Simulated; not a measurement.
**Mg: stress in a strained cell**

Aim: deform Mg (equal xy, yz and zx engineering shear strains of -3 %) and compute stress, forces and field gradients with LAPW, PAW and all-electron datasets made for the crystal.

Computed with an electronic-structure code (DFT PBE, scalar-relativistic, unless a step's input says otherwise).

## (1) The starting structure

Symmetry: P6_3/mmc, No. 194, hexagonal system. Conventional cell: a = 3.209 Å, b = 3.209 Å, c = 5.210 Å, α = 90.00°, β = 90.00°, γ = 120.00°. Around Mg (site symmetry -6m2) lie 12 Mg at 3.20 to 3.21 Å.

As a file:

```
CELL_PARAMETERS angstrom
3.20927 0.00000 0.00000
-1.60464 2.77931 0.00000
0.00000 0.00000 5.21033
ATOMIC_POSITIONS crystal
Mg 0.33333 0.66667 0.25000
Mg 0.66667 0.33333 0.75000
```

Atoms are numbered in the order of the input: Mg1, Mg2.

## (2) After the deformation

Space group P6_3/mmc before, P-1 after.

## (3) LAPW, all electrons

The input, input.yaml:

```yaml
crystal:
  lattice:
    - [3.2092715325, -0.048139073, -0.048139073]
    - [-1.6463254263, 2.8033802113, -0.0176201236]
    - [-0.07815495, -0.07815495, 5.21033]
  atoms:
    - { symbol: Mg, position: [0.3333333333, 0.6666666667, 0.25] }
    - { symbol: Mg, position: [0.6666666667, 0.3333333333, 0.75] }
kpoints:
  mp_grid: { grid: [12, 12, 7] }
  band_path:
    path:
      - [0.0, 0.0, 0.0]
      - [0.0, 0.0, 0.5]
      - [-0.5, 0.5, 0.0]
      - [0.0, 0.0, 0.0]
      - [0.0, -0.5, 0.0]
      - [-0.5, 0.0, 0.5]
      - [0.0, 0.0, 0.0]
      - [-0.5, 0.0, 0.0]
      - [0.0, -0.5, 0.5]
    npoints: 5
scf:
  occupations: { method: fermi_dirac, width: 0.08 }
hamiltonian:
  xc: pbe
  pseudopotentials: { kind: all_electron, lapw: { basis_error: 0.0005 } }
output:
  forces: true
  stress: true
  eigenvalues: true
```

Run with:

```
> dft run input.yaml --threads 1 --pin off --max-ram 3072MiB --backend cpu --events-out ev --progress --plain --runs-dir out
```

Output, shortened:

```text
LAPW: plane waves up to 5.728 Å⁻¹, error target 5.0e-4 eV per atom; small_component_spin mean_spin; Mg in spheres of 1.561 Å, 10 of its electrons in bands, Dirac shells []
[...]
Pseudopotentials: kind: all_electron
Pseudopotential: Mg, LAPW, valence charge 10, Koelling and Harmon's equation, gaussian nucleus
Functional definition: PBE
[...]
Crystal: 2 atoms, lattice volume = 46.442 Å³
Basis set: ecut = 124.98702474799231 eV, 141 PW (Γ), exchange–correlation at level 2
Bands: 14, of which v1, the nominal top of the filled ones, is band 10 counted from 1 (9 counted from 0)
Symmetry: 2 space group operations
Space group: P-1 (ITA 2), of the structure as read, at distance tolerance 3.6e-5 Å
k-points: 506 of 1008
[...]
SCF iter   1: F=—  HF=-10902.789325 eV  |F-HF|=—  |Δ(HF+E_count)|=         —  Δρ=8.22e-3  dr2=2.71e-2  ethr=1.35e-4  ⟨swp⟩=3.1  Hψ=53325  notcnv=0
[...]
SCF iter   7: F=-10902.775839 eV  HF=-10902.775839 eV  |F-HF|=1.54e-8  |Δ(HF+E_count)|=   2.74e-8  Δρ=3.15e-6  dr2=2.13e-8  ethr=6.69e-10  ⟨swp⟩=2.0  Hψ=19573  notcnv=0
[...]
NSCF: frozen V_eff on 41 k-points
SCF converged after 7 iterations
Free energy (F): -10902.775839 eV
[...]
E sigma→0 (E₀):  -10902.767070 eV
Entropy (-TS):   -0.017538 eV (-8.769 meV/atom)
Fermi energy:    5.268457 eV
[...]
--- Forces (eV/Å), atoms counted from 1 ---
  atom   1  Mg     0.03158387     0.00150780     0.00569514
  atom   2  Mg    -0.03158387    -0.00150780    -0.00569514
[...]
--- Stress (GPa, compression-positive) ---
       -0.142196       0.554440       0.542974
        0.554440      -0.185338       0.517844
        0.542974       0.517844      -0.779428
  P = ⅓ Tr σ = -0.3690 GPa (-3.690 kbar)
--- Band table (eV; the first three rows and the last of 506) ---
  k-point 0: bands = ["-70.7171", "-70.7142", "-37.4893", "-37.4621", "-37.4605", "-37.4580", "-37.4574", "-37.4557", "-1.5790", "3.6472", "4.0667", "15.8346", "15.9454", "16.5016"]
[...]
```

Wall time 24 s (1 thread of Arm Neoverse V2, shared host); peak memory 0.53 GiB.

Read from it: pressure -0.37 GPa; no gap; largest force 0.032 eV/Å.

## (4) Frozen-core PAW

The input, input.yaml:

```yaml
crystal:
  lattice:
    - [3.2092715325, -0.048139073, -0.048139073]
    - [-1.6463254263, 2.8033802113, -0.0176201236]
    - [-0.07815495, -0.07815495, 5.21033]
  atoms:
    - { symbol: Mg, position: [0.3333333333, 0.6666666667, 0.25] }
    - { symbol: Mg, position: [0.6666666667, 0.3333333333, 0.75] }
kpoints:
  mp_grid: { grid: [12, 12, 7] }
scf:
  occupations: { method: fermi_dirac, width: 0.08 }
hamiltonian:
  xc: pbe
  pseudopotentials: { kind: paw }
output:
  forces: true
  stress: true
  eigenvalues: true
  efg: { contact_densities: true }
```

Run with:

```
> dft run input.yaml --threads 1 --pin off --max-ram 3072MiB --backend cpu --events-out ev --progress --plain --runs-dir out
```

Output, shortened:

```text
[...]
Pseudopotentials: kind: paw
Pseudopotential: Mg, paw, valence charge 10, recommended cutoff 420 eV (normal)
Functional definition: PBE
[...]
Crystal: 2 atoms, lattice volume = 46.442 Å³
Basis set: ecut = 420 eV, 915 PW (Γ), exchange–correlation on 48×48×72 points (8 copies of the dense FFT grid, shifted against one another)
Bands: 14, of which v1, the nominal top of the filled ones, is band 10 counted from 1 (9 counted from 0)
Symmetry: 2 space group operations
Space group: P-1 (ITA 2), of the structure as read, at distance tolerance 3.6e-5 Å
k-points: 506 of 1008
[...]
SCF iter   1: F=—  HF=-3847.606593 eV  |F-HF|=—  |Δ(HF+E_count)|=         —  Δρ=8.30e-4  dr2=3.63e-4  ethr=1.77e-3  ⟨swp⟩=5.0  Hψ=35832  notcnv=0
[...]
--- Forces (eV/Å), atoms counted from 1 ---
  atom   1  Mg     0.03164891     0.00151008     0.00570283
  atom   2  Mg    -0.03164891    -0.00151008    -0.00570283
[...]
--- Stress (GPa, compression-positive) ---
       -0.121639       0.555387       0.543560
        0.555387      -0.164627       0.518464
        0.543560       0.518464      -0.759414
  P = ⅓ Tr σ = -0.3486 GPa (-3.486 kbar)
--- PAW observables at the nuclei: V_zz in 10²¹ V/m², potentials from the cell's mean, atoms counted from 1 ---
  atom   1  Mg V_zz =    -0.126254   η = 0.6292   by run symmetry: allowed
            electrostatic potential = -1098.512196 V   contact ρ = 7800.789709 e/Å³
  atom   2  Mg V_zz =    -0.126254   η = 0.6292   by run symmetry: allowed
            electrostatic potential = -1098.512196 V   contact ρ = 7800.789709 e/Å³
--- Band table (eV; the first three rows and the last of 506) ---
  k-point 0: bands = ["-70.4594", "-70.4565", "-37.2294", "-37.2022", "-37.2006", "-37.1981", "-37.1976", "-37.1958", "-1.3249", "3.9018", "4.3220", "16.0812", "16.1968", "16.7503"]
[...]
```

It took 11 s on 1 thread of Arm Neoverse V2, shared host; peak memory 0.51 GiB.

Read from it: pressure -0.35 GPa; no gap; largest force 0.032 eV/Å; Vzz Mg1 -0.13 (η = 0.63) (10²¹ V/m²).

## (5) All-electron PAW on datasets made for the crystal

input.yaml, as its differences from that of step 4:

```diff
@@ -14,3 +14,3 @@
   xc: pbe
-  pseudopotentials: { kind: paw }
+  pseudopotentials: { kind: all_electron, datasets: crystal }
 output:
```

Run with:

```
> dft run input.yaml --threads 1 --pin off --max-ram 3072MiB --backend cpu --events-out ev --progress --plain --runs-dir out
```

Output, shortened:

```text
[...]
band count auto-derived: 7 (N_el = 4.0; filled up to band 2; 6 by the electrons, moments and atoms)
[...]
Pseudopotentials: kind: all_electron
Pseudopotential: Mg, paw, valence charge 2, recommended cutoff 100 eV (normal), Koelling and Harmon's equation, gaussian nucleus
Functional definition: PBE
[...]
Crystal: 2 atoms, lattice volume = 46.442 Å³
Basis set: ecut = 100 eV, 107 PW (Γ), exchange–correlation on 24×24×36 points (8 copies of the dense FFT grid, shifted against one another)
Bands: 7, of which v1, the nominal top of the filled ones, is band 2 counted from 1 (1 counted from 0)
Symmetry: 2 space group operations
Space group: P-1 (ITA 2), of the structure as read, at distance tolerance 3.6e-5 Å
k-points: 506 of 1008
[...]
SCF iter   1: F=—  HF=-10902.795464 eV  |F-HF|=—  |Δ(HF+E_count)|=         —  Δρ=1.39e-2  dr2=1.10e-1  ethr=2.70e-3  ⟨swp⟩=3.4  Hψ=23344  notcnv=0
[...]
  The terms above E_closure are by the made datasets' own strengths, without shells solved beside the bands.
--- Forces (eV/Å), atoms counted from 1 ---
  atom   1  Mg     0.03156866     0.00151457     0.00582489
  atom   2  Mg    -0.03156866    -0.00151457    -0.00582489
[...]
--- Stress (GPa, compression-positive) ---
       -0.144224       0.554493       0.543085
        0.554493      -0.187389       0.517961
        0.543085       0.517961      -0.781153
  P = ⅓ Tr σ = -0.3709 GPa (-3.709 kbar)
--- PAW observables at the nuclei: V_zz in 10²¹ V/m², potentials from the cell's mean, atoms counted from 1 ---
  atom   1  Mg V_zz =    -0.131638   η = 0.6268   by run symmetry: allowed
            electrostatic potential = -1098.484333 V   contact ρ = 7805.167568 e/Å³
  atom   2  Mg V_zz =    -0.131638   η = 0.6268   by run symmetry: allowed
            electrostatic potential = -1098.484333 V   contact ρ = 7805.167568 e/Å³
--- Band table (eV; the first three rows and the last of 506) ---
  k-point 0: bands = ["-1.5790", "3.6471", "4.0667", "15.8347", "15.9455"]
[...]
```

Run time: 8.1 s. Hardware: 1 thread of Arm Neoverse V2, shared host; peak memory 0.34 GiB.

This run gives: pressure -0.37 GPa; no gap; largest force 0.032 eV/Å; Vzz Mg1 -0.13 (η = 0.63) (10²¹ V/m²).

## (6) Stress and forces compared

Stress (GPa, compression positive):

```
          method     xx     yy     zz    yz    xz    xy
            LAPW  -0.14  -0.19  -0.78  0.52  0.54  0.55
             PAW  -0.12  -0.16  -0.76  0.52  0.54  0.56
crystal datasets  -0.14  -0.19  -0.78  0.52  0.54  0.55
```

Forces (eV/Å):

```
atom  LAPW x  LAPW y  LAPW z   PAW x   PAW y   PAW z  crystal datasets x  crystal datasets y  crystal datasets z
 Mg1   0.032   0.002   0.006   0.032   0.002   0.006               0.032               0.002               0.006
 Mg2  -0.032  -0.002  -0.006  -0.032  -0.002  -0.006              -0.032              -0.002              -0.006
```

```
          method  pressure (GPa)  largest force (eV/Å)  Vzz Mg1 (10²¹ V/m²)  SCF cycles, all passes
            LAPW           -0.37                 0.032                    –                       7
             PAW           -0.35                 0.032                -0.13                       6
crystal datasets           -0.37                 0.032                -0.13                       6
```

## (7) Summary of results

| quantity | value |
| --- | --- |
| pressure | LAPW -0.37, PAW -0.35, crystal datasets -0.37 GPa |
| largest shear or deviatoric stress (LAPW) | 0.55 GPa |

The largest part of the stress beyond the pressure is 0.55 GPa in size, in the xy component; the atoms are carried along and not relaxed. No run of the undeformed cell stands beside it, so the pressure holds what the given cell had before the change. PAW: stress within 0.02 GPa of LAPW, forces within 1 meV/Å. Crystal datasets: stress within 0.01 GPa of LAPW, forces within 1 meV/Å.
